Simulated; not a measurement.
Debugging band-curvature effective masses by finite differences of NbCu3Te2Se2, space group Cmm2 (Python API).

The script, `mass.py`:
```python
"""Band curvature masses of NbCu3Te2Se2."""

import dft as az
from ase import Atoms
import numpy as np

CUTOFF = 470
TOLERANCE = 1e-09
XC = "pbesol"
OCCUPATIONS = "fixed"

atoms = Atoms(
    ["Nb", "Cu", "Cu", "Cu", "Te", "Te", "Se", "Se"],
    scaled_positions=[
        [0.0, 0.0, 0.003176],
        [0.5, 0.0, 0.01314],
        [0.0, 0.5, 0.01314],
        [0.0, 0.0, 0.494663],
        [0.734429, 0.734429, 0.740344],
        [0.265571, 0.265571, 0.740344],
        [0.241267, 0.758733, 0.247597],
        [0.758733, 0.241267, 0.247597],
    ],
    cell=[
        [4.102582, -4.181291, 0.0],
        [4.102582, 4.181291, 0.0],
        [0.0, 0.0, 5.838733],
    ],
    pbc=True,
)
cell = az.Crystal.from_ase(atoms)

setup = (
    cell.calculation()
    .basis(CUTOFF)
    .kpoints(4)
    .scf(tolerance=TOLERANCE)
    .pseudopotentials("paw")
    .functional(XC)
    .occupations(OCCUPATIONS)
)
# step 1: where the edges lie on the mesh
outcome = setup.band_table().run(threads=1, pin="off")
r = outcome.report
levels = np.array(r["eigenvalues_ev"])
filled = round(r["n_electrons"] / 2)
edges = {"top filled band": (filled - 1, levels[:, filled - 1].argmax()), "lowest empty band": (filled, levels[:, filled].argmin())}
gap = levels[:, filled].min() - levels[:, filled - 1].max()
print(f"gap on the mesh {gap:.3f} eV")
if gap <= 0.05:
    print("no gap: band-edge masses have no meaning here")
    edges = {}
reciprocal = 2 * np.pi * np.linalg.inv(outcome.lattice.cell_ang).T
step = 0.01  # 1/A

# m/m_e = (hbar^2/m_e) / (d2E/dk2), with hbar^2/m_e = 7.61996 eV A^2
pairs = [(0, 1), (0, 2), (1, 2)]
moves = [sign * axis for axis in np.eye(3) for sign in (-1, 1)]
moves += [s1 * np.eye(3)[i] + s2 * np.eye(3)[j] for i, j in pairs for s1 in (1, -1) for s2 in (1, -1)]
for name, (band, index) in edges.items():
    together = int(np.sum(np.abs(levels[index] - levels[index, band]) < 2e-3))
    print(name, "at k =", np.round(r["kpoints_frac"][index], 4), f"E = {levels[index, band]:.4f} eV, degeneracy {together}")
    centre = np.array(r["kpoints_frac"][index]) @ reciprocal
    points = [centre] + [centre + step * move for move in moves]
    table = setup.band_structure(points, intervals=1, cartesian=True).run(nproc=4, threads=1, pin="off").band_structure().channels[0].eigenvalues_ev
    if together > 1:
        level = np.flatnonzero(np.abs(levels[index] - levels[index, band]) < 2e-3)
        along = (table[1, level] + table[2, level] - 2 * table[0, level]) / step ** 2
        print("  degenerate level, no single mass tensor; masses of its branches along x:", np.round(7.61996 / along, 3), "m_e")
        continue
    e = table[:, band]
    hessian = np.diag((e[1:7:2] + e[2:7:2] - 2 * e[0]) / step ** 2)
    for (i, j), (pp, pm, mp, mm) in zip(pairs, e[7:].reshape(3, 4)):
        hessian[i, j] = hessian[j, i] = (pp - pm - mp + mm) / (4 * step ** 2)
    curvatures, axes = np.linalg.eigh(hessian)
    slope = (e[2:7:2] - e[1:7:2]) / (2 * step)
    print("  slope (eV A):", np.round(slope, 3) + 0.0, "" if np.abs(slope).max() < 0.05 else "- no extremum here, so these are local curvatures and no band-edge masses")
    for curvature, axis in zip(curvatures, axes.T):
        print(f"  principal mass {7.61996 / curvature:8.3f} m_e along", np.round(axis, 2) + 0.0)
```

Running `python mass.py` prints:
```text
gap on the mesh 0.981 eV
top filled band at k = [-0.5 -0.5 -0.5] E = 8.5262 eV, degeneracy 1
Traceback (most recent call last):
  File "mass.py", line 65, in <module>
    table = setup.band_structure(points, intervals=1, cartesian=True).run(nproc=4, threads=1, pin="off").band_structure().channels[0].eigenvalues_ev
            ~~~~~~~~~~~~~~~~~~~~~~~~~~~~~~~~~~~~~~~~~~~~~~~~~~~~~~~~~~~~~^^^^^^^^^^^^^^^^^^^^^^^^^^^^^^^
TypeError: Calculation.run() got an unexpected keyword argument 'nproc'
```

Find the fault and give the corrected script.

The fault: run() has no such keyword. Mended:

```diff
--- before
+++ after
@@ -64,3 +64,3 @@
     points = [centre] + [centre + step * move for move in moves]
-    table = setup.band_structure(points, intervals=1, cartesian=True).run(nproc=4, threads=1, pin="off").band_structure().channels[0].eigenvalues_ev
+    table = setup.band_structure(points, intervals=1, cartesian=True).run(threads=1, pin="off").band_structure().channels[0].eigenvalues_ev
     if together > 1:
```

The mended script runs so:

```console
$ python mass.py
gap on the mesh 0.981 eV
top filled band at k = [-0.5 -0.5 -0.5] E = 8.5262 eV, degeneracy 1
  slope (eV A): [0. 0. 0.]
  principal mass   -0.314 m_e along [-1.  0.  0.]
  principal mass   -0.399 m_e along [0. 0. 1.]
  principal mass   -0.888 m_e along [ 0. -1.  0.]
lowest empty band at k = [ 0.   0.  -0.5] E = 9.5076 eV, degeneracy 1
  slope (eV A): [0. 0. 0.]
  principal mass    2.615 m_e along [0. 0. 1.]
  principal mass    0.974 m_e along [0. 1. 0.]
  principal mass    0.609 m_e along [-1.  0.  0.]
```

Semilocal gaps usually lie well under measured ones. The computed bands are complete only to about 5.2 eV above the Fermi level. The structure comes from a database of computed cells and needn't be a stable or known phase. Gaps and levels are Kohn-Sham values on a finite set of k-points, without spin-orbit coupling. The masses are finite-difference curvatures at extrema found on a coarse mesh, which needn't be the true band edges; a step that is long against the gap makes them too heavy. At a valence maximum the curvature is negative (the hole mass is its size); mixed signs mark a saddle. Spin-orbit coupling is left out, and light masses scale with the Kohn-Sham gap. Run time: 3.6 min on 1 thread of Arm Neoverse V2, with other jobs on the host, peak memory 0.72 GiB.
